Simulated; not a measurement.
# C3H4BN: inputs that go wrong

3 inputs were typed for C3H4BN. Each is run as it stands; the log then has to tell whether the result can be used.

Program: an electronic-structure code, Gaussian basis. Level of theory: the settings change from run to run. These are calculated values, not measurements.

### 1 The geometry

An earlier PBE0-D4 in a triple-zeta def2 set relaxation fixed the geometry.

SMILES `C#CBN=C`, 9 atoms, charge 0, spin multiplicity 1.

Atoms are counted from 1 here; the program's logs count them from 0.

Bond lengths: C1–C2 1.206 Å, C1–H6 1.065 Å, C2–B3 1.525 Å, B3–N4 1.360 Å, B3–H7 1.197 Å, N4–C5 1.238 Å, C5–H8 1.095 Å, C5–H9 1.095 Å. Angles: C2–C1–H6 179.9°, C1–C2–B3 178.0°, C2–B3–N4 120.7°, C2–B3–H7 121.5°, N4–B3–H7 117.8°, B3–N4–C5 179.2°, N4–C5–H8 121.5°, N4–C5–H9 121.5°, H8–C5–H9 117.0°.

### 2 Input 1

in.yaml reads:

```yaml
crystal:
  periodic: [false, false, false]
  atoms:
    - {symbol: C, position_ang: [1.276297, 4.692898, -1.189346]}
    - {symbol: C, position_ang: [1.365579, 2.440184, -0.857667]}
    - {symbol: B, position_ang: [1.573711, -0.408085, -0.471089]}
    - {symbol: N, position_ang: [-0.417990, -1.759575, 0.427324]}
    - {symbol: C, position_ang: [-2.214368, -3.016040, 1.242870]}
    - {symbol: H, position_ang: [1.194603, 6.683012, -1.481327]}
    - {symbol: H, position_ang: [3.480569, -1.529353, -0.943028]}
    - {symbol: H, position_ang: [-3.609482, -3.860122, -0.030303]}
    - {symbol: H, position_ang: [-2.481679, -3.330415, 3.270063]}
basis:
  gaussian: {orbitals: def2-SVPD}
hamiltonian: {xc: {name: PBE0}}
correlation: {method: rpa}
```

Run with:

```sh
$ dft run in.yaml --threads 2 --pin off --events-out ev --progress --plain --max-ram 4352MiB
```

Output:

```text
Functional definition: PBE0
  name "PBE0"
  cite "Adamo & Barone, J. Chem. Phys. 110, 6158 (1999) doi:10.1063/1.478522"
  cite "Perdew, Burke & Ernzerhof, Phys. Rev. Lett. 77, 3865 (1996) doi:10.1103/PhysRevLett.77.3865"
  parent pbe
  parameter a = 0.25
  parameter kappa = 0.804
  parameter beta = 0.06672455060314922
  exchange = (1 - a)*pbe_x(kappa = kappa, mu = beta*pi^2/3) + a*exact_x
  correlation = pbe_c(beta = beta)
1315 factors; integrals over basis functions are off by at most 4.7e-4 eV
mean field evaluation 1: about -5256.5559 eV, gradient 9.1e1 eV
mean field evaluation 2: about -5256.5784 eV, gradient 9.1e1 eV
mean field evaluation 4: about -5056.1261 eV, gradient 1.8e2 eV
mean field evaluation 8: about -5287.0494 eV, gradient 8.4e0 eV
mean field evaluation 16: about -5287.9017 eV, gradient 1.6e-1 eV
mean field evaluation 32: about -5287.1077 eV, gradient 1.4e1 eV
mean field evaluation 64: about -5287.2656 eV, gradient 1.1e1 eV
mean field evaluation 96: about -5287.8872 eV, gradient 1.0e0 eV
mean field evaluation 128: about -5287.9067 eV, gradient 6.4e-2 eV
mean field evaluation 160: about -5287.6001 eV, gradient 7.7e0 eV
mean field evaluation 192: about -5287.9048 eV, gradient 7.9e-2 eV
mean field evaluation 224: about -5263.0622 eV, gradient 4.9e1 eV
mean field evaluation 256: about -5287.6535 eV, gradient 4.5e0 eV
mean field evaluation 288: about -5287.8486 eV, gradient 2.3e0 eV
mean field evaluation 320: about -5287.8914 eV, gradient 5.0e-1 eV
mean field evaluation 352: about -5287.9068 eV, gradient 2.0e-1 eV
mean field -5287.90714537 eV, -194.3270033202 hartree, gradient 5.2e-6 eV, S^2 0.000000; 16 other end points of the search recorded, 0 dependent functions left out; unrestricted orbitals would lower it
mean field evaluation 384: about -5270.5372 eV, gradient 4.0e-1 eV
unrestricted determinant -5270.54296578 eV, -193.6888814901 hartree, S^2 6.3017
5 core orbitals not correlated: weight in the atoms' cores, before any rotation towards them, 1.000 or more for the frozen orbitals, at most 0.000 for the correlated occupied ones
reference -5252.75335988 eV, -193.0351255314 hartree; 12, 12 occupied and 115, 115 virtual orbitals, 1315 factors
Total energy: -5289.12488648 eV, -194.3717544804 hartree
```

It took 83 s on 2 threads of Intel Xeon at 2.70GHz, shared host; peak memory 0.34 GiB.

Diagnosis: The run converged, but a converged run isn't a right one. The coordinates are in bohr but typed as ångström. The shortest distance is 2.01 Å (C1–H6), against 1.07 Å in the relaxed molecule. Its energy is no property of the relaxed molecule. To mend it, take the coordinates from the file in ångström.

### 3 Input 2

in.yaml reads:

```yaml
crystal:
  periodic: [false, false, false]
  atoms:
    - {symbol: C, position_ang: [0.675387, 2.483374, -0.629375]}
    - {symbol: C, position_ang: [0.722633, 1.291289, -0.453858]}
    - {symbol: B, position_ang: [0.832772, -0.215949, -0.249289]}
    - {symbol: N, position_ang: [-0.221191, -0.931126, 0.226130]}
    - {symbol: C, position_ang: [-1.171793, -1.596019, 0.657698]}
    - {symbol: H, position_ang: [0.632156, 3.536496, -0.783884]}
    - {symbol: H, position_ang: [1.841837, -0.809299, -0.499029]}
    - {symbol: h, position_ang: [-1.910055, -2.042688, -0.016036]}
    - {symbol: H, position_ang: [-1.313248, -1.762379, 1.730442]}
basis:
  gaussian: {orbitals: aug-pcseg-2, final_grid: {core_spheres: 20, valence_spheres: 16, degree: 47}, point_charges: [{charge: 0.50, position_ang: [4.921, -0.991, 0.328]}]}
hamiltonian: {xc: {name: BHLYP}, dispersion: d4}
scf: {lower_state_search: full}
output: {forces: true}
```

Launched as before.

Output:

```text
Error: YAML parse error: error: line 11 column 16: `h` is not an element symbol (H … Og, case-exact)
  --> <input>:11:16
   |
 9 |     - {symbol: H, position_ang: [0.632156, 3.536496, -0.783884]}
10 |     - {symbol: H, position_ang: [1.841837, -0.809299, -0.499029]}
11 |     - {symbol: h, position_ang: [-1.910055, -2.042688, -0.016036]}
   |                ^ `h` is not an element symbol (H … Og, case-exact)
12 |     - {symbol: H, position_ang: [-1.313248, -1.762379, 1.730442]}
13 | basis:
   |
```

Run time: 0.05 s. Hardware: 2 threads of Intel Xeon at 2.70GHz, shared host.

**Diagnosis.** The program refused the input. An element symbol is wrong. 

### 4 Input 3

in.yaml reads:

```yaml
crystal:
  periodic: [false, false, false]
  atoms:
    - {symbol: C, position_ang: [0.675387, 2.483374, -0.629375]}
    - {symbol: C, position_ang: [0.722633, 1.291289, -0.453858]}
    - {symbol: B, position_ang: [0.832772, -0.215949, -0.249289]}
    - {symbol: N, position_ang: [-0.221191, -0.931126, 0.226130]}
    - {symbol: C, position_ang: [-1.171793, -1.596019, 0.657698]}
    - {symbol: H, position_ang: [0.632156, 3.536496, -0.783884]}
    - {symbol: H, position_ang: [1.841837, -0.809299, -0.499029]}
    - {symbol: H, position_ang: [-1.910055, -2.042688, -0.016036]}
    - {symbol: H, position_ang: [-1.313248, -1.762379, 1.730442]}
basis:
  gaussian: {orbitals: def2-TZVPD}
hamiltonian: {xc: {name: HF}}
correlation: {method: mp2, frozen_orbitals: {C: 0}}
scf: {lower_state_search: full}
output: {forces: true}
```

Launched as before.

Output:

```text
Functional definition: HF
  name "HF"
  cite "Fock, Z. Phys. 61, 126 (1930) doi:10.1007/BF01340294"
  parent pbe
  exchange = exact_x
  correlation = 0
Error: "frozen_orbitals" has no count for B
```

Run time: 0.05 s. Hardware: 2 threads of Intel Xeon at 2.70GHz, shared host.

**Diagnosis.** Refused before any calculation. Frozen orbitals are typed for one element alone, and the program wants a count for each. To mend it, leave frozen_orbitals out, or give every element a count that its core really has.

### 5 Summary

| input | level | ended | cause | time |
| --- | --- | --- | --- | --- |
| 1 | RPA/def2-SVPD | converged | the coordinates are in bohr but typed as ångström | 83 s |
| 2 | BHLYP/aug-pcseg-2 | refused | an element symbol is wrong | 0.05 s |
| 3 | MP2/def2-TZVPD | refused | frozen orbitals are typed for one element alone, and the program wants a count for each | 0.05 s |

In words: 1 converged, 2 refused. A refusal costs next to no computing time. The dangerous case is the input that converges on a wrong geometry, charge, spin, basis or grid: often only a look at the input shows it.
